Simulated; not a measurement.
# FeCo3: tests of the settings, part 3 of 4

The task, for FeCo3: sweep the mixing preconditioner.

DFT PBEsol, scalar-relativistic, plane waves, PAW.

## (5) Mixing preconditioner: local-kerker

File input.yaml:

```yaml
crystal:
  lattice:
    - [2.46601, 0.0, 0.0]
    - [0.0, 2.46601, 0.0]
    - [0.0, 0.0, 7.063459]
  atoms:
    - { symbol: Fe, position: [0.0, 0.0, 0.0], spin: 2.67 }
    - { symbol: Co, position: [0.5, 0.5, 0.745404], spin: 1.82 }
    - { symbol: Co, position: [0.0, 0.0, 0.5], spin: 1.9 }
    - { symbol: Co, position: [0.5, 0.5, 0.254596], spin: 1.82 }
basis:
  ecutwfc: 420
kpoints:
  mp_grid: { grid: [16, 16, 6] }
hamiltonian:
  xc: pbesol
scf:
  occupations: { method: gaussian, width: 0.1 }
  mixing: { preconditioner: local_kerker }
  max_iter: 120
  lower_state_search: "off"
  initial_density: { chi_scale: 0, normalization: atom }
output:
  forces: true
  stress: true
  eigenvalues: true
  populations: true
magnetization:
  spin_polarized: true
```

Started as:

```sh
$ dft run input.yaml --threads 1 --pin off --max-ram 2560MiB --backend cpu --events-out ev --progress --plain --runs-dir out
```

Log:

```text
Warning: RAYON_NUM_THREADS=1 ignored (pool sized by the plan → 1); use --threads N
Engine: dft, x86_64-unknown-linux-gnu
Pseudopotentials: kind: paw
Pseudopotential: Fe, paw, valence charge 16, recommended cutoff 420 eV (normal), Fe.paw
Pseudopotential: Co, paw, valence charge 17, recommended cutoff 420 eV (normal), Co.paw
Functional definition: PBEsol
  exchange = pbesol_x
  correlation = pbesol_c
Crystal: 4 atoms, lattice volume = 42.954 Å³
Basis set: ecut = 420 eV, 807 PW (Γ), exchange–correlation on 36×36×96 points (8 copies of the dense FFT grid, shifted against one another)
Bands: 46, of which v1, the nominal top of the filled ones, is band 34 counted from 1 (33 counted from 0)
Symmetry: 16 space group operations
Space group: P4/mmm (ITA 123), of the structure as read, at distance tolerance 3.5e-5 Å
Magnetic group: BNS 123.339 (UNI 999), of the structure as read, at distance tolerance 3.5e-5 Å
k-points: 180 of 1536
Non-local potential: Fe, projectors of the file, l = 0: 3, l = 1: 2, l = 2: 3, l = 3: 1
Non-local potential: Co, projectors of the file, l = 0: 3, l = 1: 2, l = 2: 3, l = 3: 1
PAW form: soft (Blöchl's): semilocal exchange-correlation on the pseudo side does not see the compensation charge
PAW frozen core: Fe, regenerated for the run's functional, and the local potential with it (the file was generated under x = pbe(κ = 0.804, μ = 0.2195149727645171), c = pbe(β = 0.06672455060314922))
PAW frozen core: Co, regenerated for the run's functional, and the local potential with it (the file was generated under x = pbe(κ = 0.804, μ = 0.2195149727645171), c = pbe(β = 0.06672455060314922))
PAW one-centre angular grid: Fe, 590 points (default); XC on 64 Gauss nodes
PAW one-centre angular grid: Co, 590 points (default); XC on 64 Gauss nodes
Initial density: superposition of atomic densities (neutral atoms: chi_scale 0, normalization atom)
Starting moments: Σ|m| = 8.21 μB on 4 of 4 sites
Initial wavefunctions: pseudopotential atomic-orbital guess
Functional: x = pbesol(κ = 0.804, μ = 0.12345679012345678), c = pbesol(β = 0.046)
spin=Collinear: local-Kerker preconditioning applied to the charge; magnetization (m = ρ↑ − ρ↓) channel mixes plain (no charge-response kernel on spin).
iter 1 solved again at ethr=2.49e-3 eV; its pass at ethr=3.10e-3 eV (dr2=1.67e0 eV) is discarded
SCF iter   1: F=—  HF=-19727.600186 eV  |F-HF|=—  |Δ(HF+E_count)|=         —  Δρ=5.47e-2 (↑3.75e-2 ↓5.47e-2)  dr2=1.67e0  dr2_m=2.36e-1  M=7.189 μB ∫|m|=7.297 μB  β_m=0.30  ethr=2.49e-3  ⟨swp⟩=1.6  Hψ=73373  notcnv=0
SCF iter   2: F=—  HF=-19727.561633 eV  |F-HF|=—  |Δ(HF+E_count)|=   3.86e-2  Δρ=4.97e-2 (↑1.47e-2 ↓4.97e-2)  dr2=9.17e-1  dr2_m=2.44e-1  M=7.276 μB ∫|m|=7.450 μB  β_m=0.30  ethr=2.49e-3  ⟨swp⟩=2.2  Hψ=24019  notcnv=0
SCF iter   3: F=—  HF=-19727.675523 eV  |F-HF|=—  |Δ(HF+E_count)|=   1.14e-1  Δρ=6.25e-2 (↑2.17e-2 ↓6.25e-2)  dr2=2.26e0  dr2_m=2.59e-1  M=7.145 μB ∫|m|=7.384 μB  β_m=0.30  ethr=1.37e-3  ⟨swp⟩=2.0  Hψ=21992  notcnv=0  defer=1254
SCF iter   4: F=—  HF=-19727.622686 eV  |F-HF|=—  |Δ(HF+E_count)|=   5.28e-2  Δρ=1.45e-2 (↑1.32e-2 ↓1.45e-2)  dr2=8.23e-2  dr2_m=5.87e-2  M=7.210 μB ∫|m|=7.488 μB  β_m=0.30  ethr=1.37e-3  ⟨swp⟩=2.0  Hψ=18569  notcnv=0  defer=1606
SCF iter   5: F=—  HF=-19727.648593 eV  |F-HF|=—  |Δ(HF+E_count)|=   2.59e-2  Δρ=1.27e-2 (↑1.04e-2 ↓1.27e-2)  dr2=2.24e-2  dr2_m=4.64e-2  M=7.234 μB ∫|m|=7.550 μB  β_m=1.00  ethr=1.23e-4  ⟨swp⟩=1.5  Hψ=17322  notcnv=0  defer=1603
SCF iter   6: F=—  HF=-19727.671160 eV  |F-HF|=—  |Δ(HF+E_count)|=   2.26e-2  Δρ=1.09e-2 (↑5.76e-3 ↓1.09e-2)  dr2=5.57e-2  dr2_m=1.53e-2  M=7.218 μB ∫|m|=7.626 μB  β_m=0.30  ethr=3.35e-5  ⟨swp⟩=2.0  Hψ=30039  notcnv=0  defer=1613
SCF iter   7: F=—  HF=-19727.679146 eV  |F-HF|=—  |Δ(HF+E_count)|=   7.99e-3  Δρ=4.36e-3 (↑4.36e-3 ↓2.83e-3)  dr2=3.35e-3  dr2_m=4.16e-3  M=7.228 μB ∫|m|=7.647 μB  β_m=0.30  ethr=3.35e-5  ⟨swp⟩=1.0  Hψ=15769  notcnv=0  defer=1613
SCF iter   8: F=—  HF=-19727.684867 eV  |F-HF|=—  |Δ(HF+E_count)|=   5.72e-3  Δρ=3.25e-3 (↑3.25e-3 ↓2.25e-3)  dr2=7.01e-4  dr2_m=2.88e-3  M=7.236 μB ∫|m|=7.663 μB  β_m=1.00  ethr=5.00e-6  ⟨swp⟩=1.8  Hψ=15486  notcnv=0  defer=1613
SCF iter   9: F=—  HF=-19727.685576 eV  |F-HF|=—  |Δ(HF+E_count)|=   7.09e-4  Δρ=1.70e-3 (↑4.05e-4 ↓1.70e-3)  dr2=6.15e-4  dr2_m=3.62e-4  M=7.243 μB ∫|m|=7.685 μB  β_m=0.30  ethr=1.05e-6  ⟨swp⟩=2.2  Hψ=25994  notcnv=0  defer=1613
SCF iter  10: F=—  HF=-19727.688637 eV  |F-HF|=—  |Δ(HF+E_count)|=   3.06e-3  Δρ=1.51e-3 (↑6.96e-4 ↓1.51e-3)  dr2=3.74e-4  dr2_m=4.32e-4  M=7.250 μB ∫|m|=7.695 μB  β_m=1.00  ethr=9.18e-7  ⟨swp⟩=1.6  Hψ=17103  notcnv=0  defer=1613
SCF iter  11: F=—  HF=-19727.689681 eV  |F-HF|=—  |Δ(HF+E_count)|=   1.04e-3  Δρ=4.73e-4 (↑3.71e-4 ↓4.73e-4)  dr2=4.89e-5  dr2_m=5.38e-5  M=7.254 μB ∫|m|=7.704 μB  β_m=1.00  ethr=5.59e-7  ⟨swp⟩=2.0  Hψ=19808  notcnv=0  defer=1613
SCF iter  12: F=—  HF=-19727.690590 eV  |F-HF|=—  |Δ(HF+E_count)|=   9.10e-4  Δρ=6.57e-4 (↑3.07e-4 ↓6.57e-4)  dr2=1.58e-4  dr2_m=6.95e-5  M=7.259 μB ∫|m|=7.712 μB  β_m=0.30  ethr=7.30e-8  ⟨swp⟩=2.0  Hψ=27009  notcnv=0  defer=1613
SCF iter  13: F=—  HF=-19727.691188 eV  |F-HF|=—  |Δ(HF+E_count)|=   5.98e-4  Δρ=5.30e-4 (↑3.51e-4 ↓5.30e-4)  dr2=4.90e-5  dr2_m=7.01e-5  M=7.262 μB ∫|m|=7.716 μB  β_m=1.00  ethr=7.30e-8  ⟨swp⟩=2.1  Hψ=25652  notcnv=0  defer=1613
SCF iter  14: F=—  HF=-19727.691421 eV  |F-HF|=—  |Δ(HF+E_count)|=   2.33e-4  Δρ=2.58e-4 (↑1.64e-4 ↓2.58e-4)  dr2=4.63e-5  dr2_m=8.40e-6  M=7.264 μB ∫|m|=7.719 μB  β_m=0.30  ethr=7.30e-8  ⟨swp⟩=2.2  Hψ=21391  notcnv=0  defer=1613
SCF iter  15: F=—  HF=-19727.691625 eV  |F-HF|=—  |Δ(HF+E_count)|=   2.04e-4  Δρ=2.22e-4 (↑2.17e-4 ↓2.22e-4)  dr2=1.68e-7  dr2_m=1.89e-5  M=7.266 μB ∫|m|=7.722 μB  β_m=1.00  ethr=6.91e-8  ⟨swp⟩=1.9  Hψ=16553  notcnv=0  defer=1613
SCF iter  16: F=—  HF=-19727.691707 eV  |F-HF|=—  |Δ(HF+E_count)|=   8.21e-5  Δρ=1.14e-4 (↑1.14e-4 ↓9.18e-5)  dr2=2.67e-6  dr2_m=3.75e-6  M=7.268 μB ∫|m|=7.725 μB  β_m=0.30  ethr=2.51e-10  ⟨swp⟩=2.9  Hψ=30225  notcnv=0  defer=1613
Mixer restart at iter 16: flushing history
spin-set hold released at iteration 16 (settled: charge residual and site-moment steps within their bounds): the magnetisation degrees of freedom join the quasi-Newton model from the next iteration; the mixer history was flushed
SCF iter  17: F=—  HF=-19727.691779 eV  |F-HF|=—  |Δ(HF+E_count)|=   7.26e-5  Δρ=2.30e-4 (↑1.53e-4 ↓2.30e-4)  dr2=1.47e-5  dr2_m=1.23e-5  M=7.270 μB ∫|m|=7.727 μB  β_m=0.65  ethr=2.51e-10  ⟨swp⟩=2.7  Hψ=29234  notcnv=0  defer=1613
SCF iter  18: F=—  HF=-19727.691863 eV  |F-HF|=—  |Δ(HF+E_count)|=   8.38e-5  Δρ=5.03e-4 (↑3.39e-4 ↓5.03e-4)  dr2=3.68e-4  dr2_m=6.43e-6  M=7.270 μB ∫|m|=7.728 μB  β_m=0.23  ethr=2.51e-10  ⟨swp⟩=3.1  Hψ=38860  notcnv=0  defer=1613  recentre
SCF iter  19: F=—  HF=-19727.691831 eV  |F-HF|=—  |Δ(HF+E_count)|=   3.24e-5  Δρ=1.68e-4 (↑1.30e-4 ↓1.68e-4)  dr2=8.46e-6  dr2_m=7.61e-6  M=7.271 μB ∫|m|=7.729 μB  β_m=0.54  ethr=2.51e-10  ⟨swp⟩=3.0  Hψ=33359  notcnv=0  defer=1613
SCF iter  20: F=—  HF=-19727.691874 eV  |F-HF|=—  |Δ(HF+E_count)|=   4.26e-5  Δρ=7.18e-4 (↑1.59e-4 ↓7.18e-4)  dr2=3.02e-4  dr2_m=3.54e-5  M=7.274 μB ∫|m|=7.734 μB  β_m=0.54  ethr=2.51e-10  ⟨swp⟩=3.0  Hψ=38859  notcnv=0  defer=1613
SCF iter  21: F=—  HF=-19727.691864 eV  |F-HF|=—  |Δ(HF+E_count)|=   9.53e-6  Δρ=5.44e-5 (↑1.94e-5 ↓5.44e-5)  dr2=1.75e-6  dr2_m=2.03e-7  M=7.274 μB ∫|m|=7.734 μB  β_m=0.51  ethr=2.51e-10  ⟨swp⟩=3.0  Hψ=33169  notcnv=0  defer=1613
SCF iter  22: F=—  HF=-19727.691864 eV  |F-HF|=—  |Δ(HF+E_count)|=   2.53e-8  Δρ=2.63e-5 (↑6.13e-6 ↓2.63e-5)  dr2=3.77e-7  dr2_m=4.64e-8  M=7.274 μB ∫|m|=7.734 μB  β_m=0.54  ethr=2.51e-10  ⟨swp⟩=2.0  Hψ=20335  notcnv=0  defer=1613
iter 23 met the thresholds in force, and the SCF goes on: an eigenvalue changes by 1.05 meV, over its tolerance of 0.50 meV (output.eigenvalues, Limitations)
SCF iter  23: F=-19727.691864 eV  HF=-19727.691864 eV  |F-HF|=8.15e-8  |Δ(HF+E_count)|=   9.01e-9  Δρ=1.33e-5 (↑3.51e-6 ↓1.33e-5)  dr2=9.49e-8  dr2_m=1.22e-8  M=7.274 μB ∫|m|=7.734 μB  β_m=0.64  ethr=1.49e-10  ⟨swp⟩=6.6  Hψ=62323  notcnv=0
iter 24 met the thresholds in force, and the SCF goes on: an eigenvalue changes by 0.73 meV, over its tolerance of 0.50 meV (output.eigenvalues, Limitations)
SCF iter  24: F=-19727.691864 eV  HF=-19727.691864 eV  |F-HF|=1.08e-8  |Δ(HF+E_count)|=   2.51e-9  Δρ=4.53e-6 (↑1.11e-6 ↓4.53e-6)  dr2=1.26e-8  dr2_m=1.35e-9  M=7.275 μB ∫|m|=7.734 μB  β_m=1.00  ethr=1.42e-10  ⟨swp⟩=2.0  Hψ=44499  notcnv=0
Mixer restart at iter 24: flushing history
SCF iter  25: F=-19727.691855 eV  HF=-19727.691864 eV  |F-HF|=9.66e-6  |Δ(HF+E_count)|=   3.09e-7  Δρ=1.12e-4 (↑2.64e-5 ↓1.12e-4)  dr2=1.03e-5  dr2_m=7.53e-7  M=7.275 μB ∫|m|=7.734 μB  β_m=1.00  ethr=1.89e-11  ⟨swp⟩=2.7  Hψ=28936  notcnv=0  κ⁻¹=1.0e0(r=1)
SCF iter  26: F=-19727.691864 eV  HF=-19727.691864 eV  |F-HF|=2.08e-7  |Δ(HF+E_count)|=   3.01e-7  Δρ=1.30e-5 (↑5.56e-6 ↓1.30e-5)  dr2=2.16e-7  dr2_m=7.62e-9  M=7.274 μB ∫|m|=7.734 μB  β_m=1.00  ethr=1.89e-11  ⟨swp⟩=2.6  Hψ=28803  notcnv=0  κ⁻¹=4.6e-3(r=2)
SCF iter  27: F=-19727.691864 eV  HF=-19727.691864 eV  |F-HF|=2.62e-9  |Δ(HF+E_count)|=   8.06e-9  Δρ=2.07e-6 (↑7.30e-7 ↓2.07e-6)  dr2=3.17e-9  dr2_m=2.89e-10  M=7.275 μB ∫|m|=7.734 μB  ethr=1.89e-11  ⟨swp⟩=2.0  Hψ=39177  notcnv=0
SCF 1 converged in 27 iterations: F = -19727.691864 eV  dr2 = 3.17e-9
SCF converged after 27 iterations
an eigenvalue changed by more than its tolerance at an iteration that met the thresholds in force, so the SCF went on 2 times, its first undamped step at iteration 24: the last check found none over its tolerance
Magnetization: 7.2745 μB (37.1373 up, 29.8627 down)
Absolute magnetization: 7.7358 μB (∫|ρ↑−ρ↓|, with the PAW one-centre terms)
Spin contamination: 0.1023 ħ² per cell (⟨S²⟩ above its minimum at these occupations)
Per-site moments (μB) at R_I (Å): [(2.426122425806805, 1.0172291249999998), (1.658486570985029, 1.014220151917746), (1.7252247263874214, 1.014220151917746), (1.6584865709850294, 1.014220151917746)]
Free energy (F): -19727.691864 eV
Harris-Foulkes:  -19727.691864 eV  (|F-HF|=2.62e-9)
Internal energy: -19727.670523 eV  (E = F + TS)
E sigma→0 (E₀):  -19727.681194 eV
Entropy (-TS):   -0.021341 eV (-5.335 meV/atom)
Fermi energy:    19.044712 eV
--- Per-component energies (eV) ---
  E_band       = -916.692588
  E_kinetic    = 1714.234223
  E_local      = -10485.358641  (includes V_loc(G=0)·N_el)
  E_nonlocal   = 1587.078226
  E_hartree    = 4395.956207
  E_xc         = -591.214856
  E_vxc        = -766.092581  (∫ρ·V_xc dr)
  E_paw        = -5782.807656  (= ΣΔE_a)
  E_vpaw       = -1758.469919  (= ΣTr[D̂ρ^β])
  E_aug_tail   = 0.001071  (compensation charges beyond the density's cutoff)
  E_ewald      = -10566.303556
  E_core_change = 0.744459  (= ΣΔE_core)
  E_smearing   = -0.021341  (= −TS)
  E_closure    = -0.000000  (closes the sum)
  Σ components = -19727.691864   (vs F -19727.691864, Δ=0.00e0)
--- Forces (eV/Å), atoms counted from 1 ---
  atom   1  Fe    -0.00000000     0.00000000     0.00000000
  atom   2  Co     0.00000000     0.00000000    -0.16218929
  atom   3  Co    -0.00000000     0.00000000     0.00000000
  atom   4  Co     0.00000000     0.00000000     0.16218929
  max |Σ_I F_I| component: 4.14e-30 eV/Å
--- Stress (GPa, compression-positive) ---
       -2.505796       0.000000       0.000000
        0.000000      -2.505796       0.000000
        0.000000       0.000000      -2.882349
  P = ⅓ Tr σ = -2.6313 GPa (-26.313 kbar)
--- Band table (eV; the first three rows and the last of 360) ---
  k-point 0 ↑: bands = ["-76.8311", "-76.6777", "-76.6720", "-68.8756", "-40.3003", "-40.1222", "-40.1222", "-40.0524", "-39.9931", "-39.9828", "-39.9828", "-39.9666", "-39.9666", "-35.0830", "-34.8827", "-34.8827", "9.8598", "12.6735", "12.6957", "13.6386", "14.3317", "15.2973", "15.3067", "16.3601", "16.4134", "16.4134", "16.8043", "16.8220", "17.4023", "17.4023", "17.4759", "17.4759", "17.4837", "17.5112", "17.9107", "18.0219", "18.4379", "18.7888", "18.7888", "21.3162", "28.6540", "34.0931", "34.0931", "38.5085", "38.5346", "38.5346"]
  k-point 1 ↑: bands = ["-76.8311", "-76.6777", "-76.6720", "-68.8756", "-40.3002", "-40.1222", "-40.1222", "-40.0528", "-39.9928", "-39.9829", "-39.9829", "-39.9666", "-39.9666", "-35.0830", "-34.8827", "-34.8827", "9.9512", "11.9688", "13.2782", "13.6577", "14.3611", "15.0492", "15.5633", "16.3221", "16.4406", "16.4406", "16.8458", "17.0489", "17.1604", "17.1604", "17.4478", "17.5195", "17.7410", "17.7410", "17.8618", "18.0717", "18.4288", "18.7359", "18.7359", "20.8715", "29.2325", "34.2380", "34.2380", "36.6274", "37.3627", "37.3627"]
  k-point 2 ↑: bands = ["-76.8311", "-76.6778", "-76.6719", "-68.8756", "-40.3001", "-40.1222", "-40.1222", "-40.0537", "-39.9921", "-39.9831", "-39.9831", "-39.9664", "-39.9664", "-35.0830", "-34.8827", "-34.8827", "10.2197", "11.2779", "13.6057", "13.7079", "14.4440", "14.8259", "15.8136", "16.2118", "16.5166", "16.5166", "16.9303", "16.9303", "16.9984", "17.3428", "17.5390", "17.6855", "17.7968", "18.0378", "18.0378", "18.1387", "18.4072", "18.5886", "18.5886", "19.8500", "30.6620", "34.5599", "34.6602", "34.6602", "36.2768", "36.2768"]
  k-point 179 ↓: bands = ["-74.6946", "-74.6236", "-74.6235", "-65.9859", "-38.3053", "-38.3053", "-38.1884", "-38.1884", "-38.1545", "-38.1317", "-38.1317", "-38.0674", "-38.0667", "-32.4140", "-32.4140", "-32.2173", "15.2033", "15.2788", "15.4297", "15.6642", "15.8633", "15.8633", "16.1759", "16.1759", "18.6769", "18.6769", "18.8996", "18.8996", "19.8571", "19.8663", "20.0411", "20.4696", "20.5211", "20.5215", "20.7803", "21.6748", "24.2931", "24.2931", "24.4033", "24.4033", "29.8670", "29.9142", "30.2807", "30.4392", "31.5236", "31.5236"]
--- Löwdin populations: 4 sites ---
  site symbol       q [e]    m [muB]
     0     Fe     15.7937     2.4864
     1     Co     16.7671     1.6534
     2     Co     16.7715     1.7137
     3     Co     16.7671     1.6534
  spilling = 0.013440 (of n_electrons = 67.000000)
```

Run time: 48 s. Hardware: 1 thread of Intel Xeon 6975P-C (Granite Rapids), shared host; peak memory 0.77 GiB.

Read-out: -4931.9203 eV/atom at zero smearing, pressure -2.63 GPa, largest force 0.162 eV/Å and no gap on the mesh. Site moments in spheres: Fe +2.43, Co +1.66 (×2), Co +1.73 μB; cell moment 7.27 μB.

(Part 3 of 4 ends here.)
